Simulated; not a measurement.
# C3H7BFN: a spread of methods and bases, part 2 of 2

Gaussian basis; the settings change from run to run. Earlier steps stand in the parts before.

**8. B3LYP/6-31G**

This run has coordinates scaled by 1.05, relativity set to scalar.

in.yaml

```yaml
crystal:
  periodic: [false, false, false]
  atoms:
    - {symbol: N, position_ang: [-1.661206, 2.386321, 0.640543]}
    - {symbol: C, position_ang: [-1.017256, 1.210204, 0.670800]}
    - {symbol: B, position_ang: [-0.634554, 0.371017, -0.690991]}
    - {symbol: C, position_ang: [0.548349, -0.755732, -0.798750]}
    - {symbol: C, position_ang: [1.224080, -1.234748, 0.551656]}
    - {symbol: F, position_ang: [0.207773, -1.797805, 1.432510]}
    - {symbol: H, position_ang: [-1.946901, 2.616031, -0.371078]}
    - {symbol: H, position_ang: [-0.681963, 0.856850, 1.712083]}
    - {symbol: H, position_ang: [-1.259284, 0.697028, -1.738080]}
    - {symbol: H, position_ang: [1.359193, -0.310243, -1.493583]}
    - {symbol: H, position_ang: [0.153032, -1.662402, -1.391570]}
    - {symbol: H, position_ang: [2.012509, -2.051917, 0.380038]}
    - {symbol: H, position_ang: [1.717861, -0.361041, 1.111963]}
basis:
  gaussian: {orbitals: 6-31G}
hamiltonian: {xc: {name: B3LYP}, pseudopotentials: {relativity: scalar}}
output: {forces: true}
```

Command:

```console
dft run in.yaml --threads 4 --pin off --events-out ev --progress --plain --max-ram 10444MiB
```

Standard output (excerpt; [...] marks lines left out):

```text
Functional definition: B3LYP
  name "B3LYP"
  cite "Stephens, Devlin, Chabalowski & Frisch, J. Phys. Chem. 98, 11623 (1994) doi:10.1021/j100096a001"
  cite "Becke, Phys. Rev. A 38, 3098 (1988) doi:10.1103/PhysRevA.38.3098"
  cite "Lee, Yang & Parr, Phys. Rev. B 37, 785 (1988) doi:10.1103/PhysRevB.37.785"
  cite "Vosko, Wilk & Nusair, Can. J. Phys. 58, 1200 (1980) doi:10.1139/p80-159"
[...]
938 factors; integrals over basis functions are off by at most 2.3e-4 eV
[...]
mean field -8108.89671849 eV, -297.9964579968 hartree, gradient 6.8e-5 eV, S^2 0.000000; 0 other end points of the search recorded, 0 dependent functions left out
[...]
reference -8108.89693481 eV, -297.9964659464 hartree; 23, 23 occupied and 45, 45 virtual orbitals, 938 factors
Total energy: -8108.89693481 eV, -297.9964659464 hartree
Relativity: scalar
[...]
Atom 3 at     0.548349    -0.755732    -0.798750 Å, force     0.041949     0.003662    -0.287003 eV/Å
Atom 4 at     1.224080    -1.234748     0.551656 Å, force     0.849175     0.367194    -0.498693 eV/Å
Atom 5 at     0.207773    -1.797805     1.432510 Å, force     0.305193     0.311003    -0.379242 eV/Å
Atom 6 at    -1.946901     2.616031    -0.371078 Å, force     0.331302    -0.218814     1.212582 eV/Å
Atom 7 at    -0.681963     0.856850     1.712083 Å, force    -0.519442     0.507802    -1.530018 eV/Å
Atom 8 at    -1.259284     0.697028    -1.738080 Å, force     0.655991    -0.327215     1.046143 eV/Å
Atom 9 at     1.359193    -0.310243    -1.493583 Å, force    -0.926317    -0.555235     0.927719 eV/Å
Atom 10 at     0.153032    -1.662402    -1.391570 Å, force     0.478390     1.123621     0.847364 eV/Å
Atom 11 at     2.012509    -2.051917     0.380038 Å, force    -1.121465     1.087519     0.198528 eV/Å
Atom 12 at     1.717861    -0.361041     1.111963 Å, force    -0.725516    -1.179002    -0.779888 eV/Å
Dipole moment:     0.459882    -0.155575    -0.577935 e Å
```

It took 2.1 s on 4 threads of Intel Xeon Platinum 8375C at 2.90GHz, shared host.

Largest force 2.327 eV/Å, dipole 3.63 D.

**9. PBE-QIDH/cc-pVTZ-DK**

Options: high accuracy.

in.yaml

```yaml
crystal:
  periodic: [false, false, false]
  atoms:
    - {symbol: N, position_ang: [-1.582101, 2.272686, 0.610041]}
    - {symbol: C, position_ang: [-0.968815, 1.152576, 0.638857]}
    - {symbol: B, position_ang: [-0.604337, 0.353350, -0.658087]}
    - {symbol: C, position_ang: [0.522237, -0.719745, -0.760715]}
    - {symbol: C, position_ang: [1.165791, -1.175950, 0.525387]}
    - {symbol: F, position_ang: [0.197879, -1.712195, 1.364295]}
    - {symbol: H, position_ang: [-1.854191, 2.491458, -0.353408]}
    - {symbol: H, position_ang: [-0.649488, 0.816047, 1.630555]}
    - {symbol: H, position_ang: [-1.199318, 0.663836, -1.655314]}
    - {symbol: H, position_ang: [1.294469, -0.295469, -1.422460]}
    - {symbol: H, position_ang: [0.145745, -1.583240, -1.325305]}
    - {symbol: H, position_ang: [1.916675, -1.954206, 0.361941]}
    - {symbol: H, position_ang: [1.636058, -0.343848, 1.059013]}
basis:
  gaussian: {orbitals: cc-pVTZ-DK}
hamiltonian: {xc: {name: PBE-QIDH}}
accuracy: high
output: {forces: true}
```

The command is unchanged.

Standard output (excerpt; [...] marks lines left out):

```text
Functional definition: PBE-QIDH
  name "PBE-QIDH"
  cite "Brémond, Sancho-García, Pérez-Jiménez & Adamo, J. Chem. Phys. 141, 031101 (2014) doi:10.1063/1.4890314"
  cite "Perdew, Burke & Ernzerhof, Phys. Rev. Lett. 77, 3865 (1996) doi:10.1103/PhysRevLett.77.3865"
[...]
5069 factors; integrals over basis functions are off by at most 1.7e-8 eV
[...]
mean field -8093.50054489 eV, -297.4306590531 hartree, gradient 2.9e-8 eV, S^2 0.000000; 0 other end points of the search recorded, 0 dependent functions left out
6 core orbitals not correlated: weight in the atoms' cores, before any rotation towards them, 1.000 or more for the frozen orbitals, at most 0.000 for the correlated occupied ones
reference -8093.50054614 eV, -297.4306590989 hartree; 17, 17 occupied and 255, 255 virtual orbitals, 5069 factors
second order -32.07901181 eV of doubles, -0.00000000 eV of singles
[...]
Atom 3 at     0.522237    -0.719745    -0.760715 Å, force     0.117349    -0.145987    -0.108910 eV/Å
Atom 4 at     1.165791    -1.175950     0.525387 Å, force    -0.005681    -0.059145     0.134667 eV/Å
Atom 5 at     0.197879    -1.712195     1.364295 Å, force     0.201553     0.148953    -0.216995 eV/Å
Atom 6 at    -1.854191     2.491458    -0.353408 Å, force     0.100132    -0.100382     0.226671 eV/Å
Atom 7 at    -0.649488     0.816047     1.630555 Å, force    -0.066006     0.073186    -0.204128 eV/Å
Atom 8 at    -1.199318     0.663836    -1.655314 Å, force     0.073439    -0.029437     0.116559 eV/Å
Atom 9 at     1.294469    -0.295469    -1.422460 Å, force    -0.127323    -0.059597     0.129888 eV/Å
Atom 10 at     0.145745    -1.583240    -1.325305 Å, force     0.057572     0.149872     0.124542 eV/Å
Atom 11 at     1.916675    -1.954206     0.361941 Å, force    -0.164880     0.161527     0.028701 eV/Å
Atom 12 at     1.636058    -0.343848     1.059013 Å, force    -0.108062    -0.161940    -0.107036 eV/Å
Dipole moment:     0.407969    -0.177260    -0.482053 e Å
```

It took 98 s on 4 threads of Intel Xeon Platinum 8375C at 2.90GHz, shared host; peak memory 2.4 GiB.

Largest force 0.332 eV/Å, dipole 3.15 D.

**10. BHLYP/def2-mTZVPP**

This run has charge -1, multiplicity 2, atoms shaken by 0.15 Å, D4 dispersion.

in.yaml

```yaml
crystal:
  periodic: [false, false, false]
  atoms:
    - {symbol: N, position_ang: [-1.498362, 2.574829, 0.591760]}
    - {symbol: C, position_ang: [-0.997270, 1.148182, 0.764053]}
    - {symbol: B, position_ang: [-0.338862, 0.386144, -0.616772]}
    - {symbol: C, position_ang: [0.481726, -0.914332, -0.620548]}
    - {symbol: C, position_ang: [1.362707, -1.141069, 0.641356]}
    - {symbol: F, position_ang: [0.137469, -1.428210, 1.469768]}
    - {symbol: H, position_ang: [-2.099380, 2.546682, -0.419689]}
    - {symbol: H, position_ang: [-0.624495, 0.678780, 1.412949]}
    - {symbol: H, position_ang: [-1.384915, 0.559494, -1.623544]}
    - {symbol: H, position_ang: [1.525448, -0.316289, -1.300631]}
    - {symbol: H, position_ang: [0.129130, -1.590774, -1.416365]}
    - {symbol: H, position_ang: [1.866138, -2.107229, 0.368745]}
    - {symbol: H, position_ang: [1.571030, -0.553707, 1.336538]}
basis:
  gaussian: {orbitals: def2-mTZVPP}
total_charge: -1
magnetization: {spin_polarized: true, initial_magnetization: 1}
hamiltonian: {xc: {name: BHLYP}, dispersion: d4}
output: {forces: true}
```

Launched as before.

Standard output (excerpt; [...] marks lines left out):

```text
Functional definition: BHLYP
  name "BHLYP"
  cite "Becke, J. Chem. Phys. 98, 1372 (1993) doi:10.1063/1.464304"
  cite "Becke, Phys. Rev. A 38, 3098 (1988) doi:10.1103/PhysRevA.38.3098"
  cite "Lee, Yang & Parr, Phys. Rev. B 37, 785 (1988) doi:10.1103/PhysRevB.37.785"
[...]
1464 factors; integrals over basis functions are off by at most 1.1e-3 eV
[...]
mean field -8098.34121905 eV, -297.6085505473 hartree, gradient 2.0e-5 eV, S^2 0.810521; 2 other end points of the search recorded, 0 dependent functions left out
[...]
reference -8098.34140567 eV, -297.6085574055 hartree; 24, 23 occupied and 135, 136 virtual orbitals, 1464 factors
Total energy: -8098.66422976 eV, -297.6204209720 hartree
Atom 0 at    -1.498362     2.574829     0.591760 Å, force    -1.085056    -4.928248    -1.242601 eV/Å
Atom 1 at    -0.997270     1.148182     0.764053 Å, force    -3.832516     8.679737   -15.796005 eV/Å
[...]
Atom 3 at     0.481726    -0.914332    -0.620548 Å, force     5.829752     4.969680    -2.701134 eV/Å
Atom 4 at     1.362707    -1.141069     0.641356 Å, force    -7.587703    -8.842210    -7.019138 eV/Å
Atom 5 at     0.137469    -1.428210     1.469768 Å, force     0.425746    -2.019186     1.236124 eV/Å
Atom 6 at    -2.099380     2.546682    -0.419689 Å, force     2.740782    -0.170963     3.352492 eV/Å
Atom 7 at    -0.624495     0.678780     1.412949 Å, force     4.853480    -4.866797    11.252459 eV/Å
Atom 8 at    -1.384915     0.559494    -1.623544 Å, force     2.468725    -0.220896     0.992698 eV/Å
Atom 9 at     1.525448    -0.316289    -1.300631 Å, force    -2.393540    -1.591163     0.923544 eV/Å
Atom 10 at     0.129130    -1.590774    -1.416365 Å, force     0.739230    -0.859827     1.509551 eV/Å
Atom 11 at     1.866138    -2.107229     0.368745 Å, force     0.235368     1.184112     1.602620 eV/Å
Atom 12 at     1.571030    -0.553707     1.336538 Å, force     4.105793     6.413105     4.106540 eV/Å
Dipole moment:     1.115177    -1.285064     0.058289 e Å
```

Run time: 8 s. Hardware: 4 threads of Intel Xeon Platinum 8375C at 2.90GHz, shared host; peak memory 0.51 GiB.

Largest force 18.427 eV/Å, ⟨S²⟩ 0.811.

**11. All runs side by side**

```
               level  charge  multiplicity               geometry  functions  energy (eV)     time
   SPW92/aug-cc-pVTZ       0             1                relaxed        437    -8042.758    5.5 s
    B97M-V/6-31++G**       0             1                relaxed        156    -8106.846    8.5 s
rPW86-PBE/cc-pVTZ-DK       0             1                relaxed        278    -8131.523    4.5 s
    PBE0/aug-pcseg-2      -1             2                relaxed        437    -8101.645  3.7 min
      BLYP/6-31++G**       0             1  relaxed, point charge        156    -8105.936      6 s
     BLYP/def2-mTZVP       0             1                relaxed        135    -8107.162    2.3 s
         B3LYP/6-31G       0             1                 scaled         68    -8108.897    2.1 s
 PBE-QIDH/cc-pVTZ-DK       0             1                relaxed        278    -8104.194     98 s
   BHLYP/def2-mTZVPP      -1             2                 shaken        159    -8098.664      8 s
```

**12. Results**

The summary covers parts 1 to 2.

| quantity | value |
| --- | --- |
| runs | 9 |
| quickest | B3LYP/6-31G, 2.1 s |
| slowest | PBE0/aug-pcseg-2, 3.7 min |
| spread of total energies, same state and geometry | 88.8 eV |
| dipole, same state and geometry | 3.15 to 3.22 D |

What this shows: PBE0/aug-pcseg-2 took 107 times as long as B3LYP/6-31G. The jobs differ in tasks and options as well as level. The totals spread over 89 eV; they can't be compared across methods or bases. At the PBE0-D4/def2-TZVP geometry and in the same state, runs without warnings or point charges leave forces up to 1.28 eV/Å (BLYP/def2-mTZVP), against 2.3 eV/Å where the atoms were moved. At that geometry and state the dipole changes by 2 % between the lowest and highest value.
